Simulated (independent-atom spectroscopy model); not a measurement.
# Characterising Ti3Pt5 on paper

Aim: from the formula and density of Ti3Pt5, work out its electron mean free paths, its X-ray refractive index, its thin-foil X-ray spectrum and its attenuation of X-rays.

Method: independent atoms, textbook formulas over atomic cross sections; no chemical shifts or fine structure; level and line energies, yields and scattering factors come from tables; computed with independent-atom spectroscopy model, version 2.

## 1. What is given

| Item | Value |
| --- | --- |
| formula | Ti3Pt5 |
| density | 15.269 g/cm³ (from a deposited cell) |
| molar mass | 1119.02 g/mol |
| atoms per volume | 65.7 per nm³ |

```csv
element,atoms (%),mass (%)
Ti,37.5,12.8
Pt,62.5,87.2
```

## 2. Electron mean free paths

Model: electron mean free paths: inelastic by TPP-2M with the stated gap parameter, elastic and transport from Dirac partial-wave cross sections of free atoms, attenuation length as the inelastic path times 1 - 0.738 albedo.

Input values:

```json
{
  "elements": ["Ti", "Pt"],
  "counts": [3, 5],
  "density": 15.269,
  "electron_energy": [200.0, 247.0, 1000.0, 1200.0, 1400.0, 1420.0, 3000.0, 10000.0],
  "valence_electrons": 62,
  "tpp_gap_parameter": 0.0
}
```

Units: density in g/cm³, electron_energy in eV, tpp_gap_parameter in eV.

The script writes no log. Its result record:

```text
{
  "status": "converged",
  "inelastic [nm]": [0.52051, 0.57579, 1.4116, 1.6143, 1.8118, 1.8313, 3.2743, 8.772],
  "elastic [nm]": [0.24785, 0.28392, 0.63941, 0.70119, 0.75794, 0.76338, 1.1366, 2.2909],
  "transport [nm]": [1.2209, 1.3456, 2.901, 3.4689, 4.0309, 4.0868, 9.6588, 49.799],
  "albedo": [0.2989, 0.29968, 0.32732, 0.31758, 0.3101, 0.30945, 0.25317, 0.14977],
  "attenuation_length [nm]": [0.40569, 0.44845, 1.0706, 1.236, 1.3972, 1.4131, 2.6625, 7.8024],
  "plasmon_energy [eV]": 26.488
}
```

```csv
energy (eV),inelastic (nm),elastic (nm),transport (nm),3 × attenuation length (nm)
200.0,0.521,0.248,1.22,1.22
247.0,0.576,0.284,1.35,1.35
1000,1.41,0.639,2.90,3.21
1200,1.61,0.701,3.47,3.71
1400,1.81,0.758,4.03,4.19
1420,1.83,0.763,4.09,4.24
3000,3.27,1.14,9.66,7.99
10000,8.77,2.29,49.8,23.4
```

## 3. Optical constants in the X-ray range

Model: refractive index n = 1 - delta + i beta from Henke atomic scattering factors, independent atoms (rough under about 100 eV); 1/e length of the intensity, critical angle sqrt(2 delta) where beta is under 0.3 delta.

Input values:

```json
{
  "elements": ["Ti", "Pt"],
  "counts": [3, 5],
  "density": 15.269,
  "photon_energy": [392.4, 400.0, 2293.2, 4480.0, 6403.8, 8047.8, 12398.4, 15900.0, 22162.9]
}
```

Units: density in g/cm³, photon_energy in eV.

The script writes no log. Its result record:

```text
{
  "status": "converged",
  "delta": [0.0050935, 0.0049851, 0.00031469, 0.0001206, 6.0457e-05, 3.8112e-05, 1.5487e-05, 9.97e-06, 5.238e-06],
  "beta": [0.0053192, 0.0051534, 0.00020153, 2.5536e-05, 8.2527e-06, 3.6562e-06, 1.7962e-06, 1.1199e-06, 3.3597e-07],
  "attenuation_length [um]": [0.04727, 0.047863, 0.21349, 0.86242, 1.8669, 3.3531, 4.4303, 5.541, 13.25],
  "critical_angle [deg]": ["-", "-", "-", 0.88985, 0.63003, 0.50023, 0.31888, 0.25585, 0.18545],
  "electron_density [1/A^3]": 3.7466
}
```

As a table, with the wavelength and the ratio β/δ:

```csv
energy (eV),λ (nm),δ,β,β/δ,1/e length (μm)
392.40,3.160,0.00509,0.00532,1.0,0.0473
400.00,3.100,0.00499,0.00515,1.0,0.0479
2293.2,0.5407,3.15e-04,2.02e-04,0.64,0.213
4480.0,0.2768,1.21e-04,2.55e-05,0.21,0.862
6403.8,0.1936,6.05e-05,8.25e-06,0.14,1.87
8047.8,0.1541,3.81e-05,3.66e-06,0.096,3.35
12398,0.1000,1.55e-05,1.80e-06,0.12,4.43
15900,0.07798,9.97e-06,1.12e-06,0.11,5.54
22163,0.05594,5.24e-06,3.36e-07,0.064,13.3
```

## 4. Thin-foil X-ray spectrum

Model: thin-foil X-ray emission: photons = atoms x relativistic binary-encounter-Bethe cross section (averaged denominator) with Coster-Kronig feeding x tabulated yield and branching; no absorption or detector response; main K, L (from Ca) and M (from Gd) lines over 0.5 percent, close pairs merged.

Input values:

```json
{
  "elements": ["Ti", "Pt"],
  "counts": [3, 5],
  "density": 15.269,
  "beam_energy": 100.0,
  "range_end": 20
}
```

Units: density in g/cm³, beam_energy in keV, range_end in keV.

The script writes no log. Its result record:

```text
{
  "status": "converged",
  "line_element": ["Ti", "Ti", "Ti", "Ti", "Ti", "Pt", "Pt", "Ti", "Ti", "Pt", "Pt", "Pt", "Pt", "Pt", "Pt", "Pt", "Pt", "Pt", "Pt", "Pt", "Pt"],
  "line_name": ["Ll", "Ln", "La1+2", "Lb1", "Lb3+4", "Ma1+2", "Mb", "Ka1+2", "Kb1+3", "Ll", "La2", "La1", "Ln", "Lb6", "Lb4", "Lb1", "Lb3", "Lb2+15", "Lg1", "Lg2", "Lg3"],
  "line_energy [keV]": [0.3952, 0.4012, 0.4518, 0.4578, 0.5291, 2.0498, 2.127, 4.5089, 4.9318, 8.2662, 9.3623, 9.4427, 9.975, 10.84, 10.854, 11.071, 11.235, 11.248, 12.942, 13.273, 13.361],
  "line_intensity [% of strongest]": [3.7621, 1.3348, 9.1799, 3.3966, 1.259, 100.0, 46.504, 37.848, 4.9215, 2.7411, 5.6341, 49.662, 0.53578, 0.66664, 2.5462, 19.852, 2.9925, 10.202, 3.8745, 0.64094, 0.80774]
}
```

Spectrum (EDX); heights are relative areas.

```
   Ti Lℓ 0.3952      3.76 #
   Ti Lη 0.4012      1.33 
Ti Lα1+2 0.4518      9.18 ###
  Ti Lβ1 0.4578      3.40 #
Ti Lβ3+4 0.5291      1.26 
 Pt Mα1+2 2.050       100 ################################
    Pt Mβ 2.127      46.5 ###############
 Ti Kα1+2 4.509      37.8 ############
 Ti Kβ1+3 4.932      4.92 ##
    Pt Lℓ 8.266      2.74 #
   Pt Lα2 9.362      5.63 ##
   Pt Lα1 9.443      49.7 ################
    Pt Lη 9.975     0.536 
   Pt Lβ6 10.84     0.667 
   Pt Lβ4 10.85      2.55 #
   Pt Lβ1 11.07      19.9 ######
   Pt Lβ3 11.24      2.99 #
Pt Lβ2+15 11.25      10.2 ###
   Pt Lγ1 12.94      3.87 #
   Pt Lγ2 13.27     0.641 
   Pt Lγ3 13.36     0.808
```
(% of the strongest)

## 5. Mass attenuation

Model: mass attenuation by the mixture rule over the Elam, Ravel and Sieber tables (photoabsorption, coherent and incoherent scattering); narrow-beam half-value layer.

Input values:

```json
{
  "elements": ["Ti", "Pt"],
  "counts": [3, 5],
  "density": 15.269,
  "photon_energy": [4.69, 5, 10, 10.7, 15, 20, 40, 150, 300, 787.0]
}
```

Units: density in g/cm³, photon_energy in keV.

The script writes no log. Its result record:

```text
{
  "status": "converged",
  "mass_attenuation [cm^2/g]": [664.16, 645.74, 112.91, 94.953, 142.12, 68.044, 11.132, 1.5855, 0.32927, 0.083435],
  "half_value_layer [mm]": [0.0006835, 0.000703, 0.0040207, 0.0047809, 0.0031943, 0.0066715, 0.040778, 0.28632, 1.3787, 5.4409],
  "photo_share [%]": [98.887, 98.895, 96.189, 95.743, 97.994, 97.005, 92.237, 88.306, 67.266, 26.408],
  "coherent_share [%]": [1.109, 1.1007, 3.765, 4.1997, 1.9594, 2.8823, 6.8842, 5.4356, 7.418, 4.6387],
  "incoherent_share [%]": [0.0042019, 0.0045906, 0.046344, 0.057624, 0.046917, 0.11301, 0.87858, 6.2583, 25.316, 68.953]
}
```

With the share that passes 1 mm:

```csv
energy (keV),μ/ρ (cm²/g),μ (1/cm),half-value layer (mm),through 1 mm
4.690,664,10100,6.84e-04,< 1e-13
5.000,646,9860,7.03e-04,< 1e-13
10.00,113,1720,0.00402,< 1e-13
10.70,95.0,1450,0.00478,< 1e-13
15.00,142,2170,0.00319,< 1e-13
20.00,68.0,1040,0.00667,< 1e-13
40.00,11.1,170,0.0408,4.1e-08
150.0,1.59,24.2,0.286,0.089
300.0,0.329,5.03,1.38,0.60
787.0,0.0834,1.27,5.44,0.88
```

## 6. What came out

```
                               quantity                 value
              inelastic path at 1000 eV               1.41 nm
               attenuation length there               1.07 nm
           free-electron plasmon energy               26.5 eV
                       δ, β at 22163 eV    5.24e-06, 3.36e-07
                 1/e length at 22163 eV               13.3 μm
                   critical angle there                0.185°
               strongest thin-foil line   Pt Mα1+2, 2.050 keV
half-value layer at 4.690 and 787.0 keV  6.84e-04 and 5.44 mm
```

At 1000 eV, 95 % of a signal at normal exit comes from the top 3.2 nm (three attenuation lengths). Above that the inelastic path grows about as energy to the power 0.79. The 1/e length at 22163 eV is 280 times that at 392.4 eV. The strongest feature of the thin-foil spectrum is Pt Mα1+2 at 2.050 keV. With 62 % of the atoms, Pt carries 80 % of the listed signal. Absorption leads at 300.0 keV and Compton scattering from 787.0 keV on. μ/ρ rises across an edge between 10.7 and 15 keV. Bonding is absent from the model, so shifts and fine structure near edges are missing.
